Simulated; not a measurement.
Relaxation of a periodic cell of 17 atoms, Mg8AuO8 (host MgO, host structure Fm-3m, interstitial Au), to a largest force component of 0.03 eV/Å in at most 60 steps.

These are results of DFT LDA, scalar-relativistic, plane waves, PAW, not measurements. Settings: PAW set soft_1, cutoff 420 eV, k mesh 2x2x2, gaussian smearing 0.02 eV, spin collinear.

```xyz
17
Lattice="0.0000 4.3842 4.3842 4.3842 0.0000 4.3842 4.3842 4.3842 0.0000" Properties=species:S:1:pos:R:3
Mg 0.000 0.000 0.000
O 2.192 2.192 2.192
Mg 2.192 2.192 0.000
O 4.384 4.384 2.192
Mg 2.192 0.000 2.192
O 4.384 2.192 4.384
Mg 4.384 2.192 2.192
O 6.576 4.384 4.384
Mg 0.000 2.192 2.192
O 2.192 4.384 4.384
Mg 2.192 4.384 2.192
O 4.384 6.576 4.384
Mg 2.192 2.192 4.384
O 4.384 4.384 6.576
Mg 4.384 4.384 4.384
O 6.576 6.576 6.576
Au -1.100 3.284 3.384
```

Problem. Where does it end, and by what steps?

Solution. It converged. The force dipped under the threshold on the way, but the program's further checks kept it going. Limits of this set-up: coarse k mesh, PAW files made for another functional. After 9 steps the energy has fallen by 14.078 eV; Mg1 moved furthest, 0.34 Å. The start is strongly strained (largest force component 11 eV/Å).

```csv
step,energy less start (eV),largest force component (eV/Å),accepted
0,0.0000,10.786,yes
1,-10.4627,3.715,yes
2,-13.8867,0.586,yes
3,-14.0664,0.129,yes
4,-14.0764,0.082,yes
5,-14.0765,0.021,yes
6,-14.0777,0.016,yes
7,-13.9328,0.672,no
8,-14.0780,0.012,yes
9,-14.0780,0.012,yes
```

```xyz
17
Lattice="0.0000 4.3842 4.3842 4.3842 0.0000 4.3842 4.3842 4.3842 0.0000" Properties=species:S:1:pos:R:3
Mg 0.196 0.196 0.204
O 2.175 2.175 2.182
Mg 1.997 1.997 0.203
O 4.401 4.401 2.182
Mg 2.013 0.179 2.023
O 4.400 2.176 4.410
Mg 4.431 2.145 2.144
O 6.392 4.567 4.545
Mg 0.179 2.013 2.023
O 2.176 4.400 4.410
Mg 2.145 4.431 2.144
O 4.567 6.392 4.545
Mg 2.159 2.159 4.418
O 4.534 4.534 6.406
Mg 4.416 4.416 4.417
O 6.426 6.426 6.407
Au -1.096 3.289 3.330
```

The run took 43 s on 2 threads of Arm Neoverse V2 (shared host), peak memory 0.53 GiB.
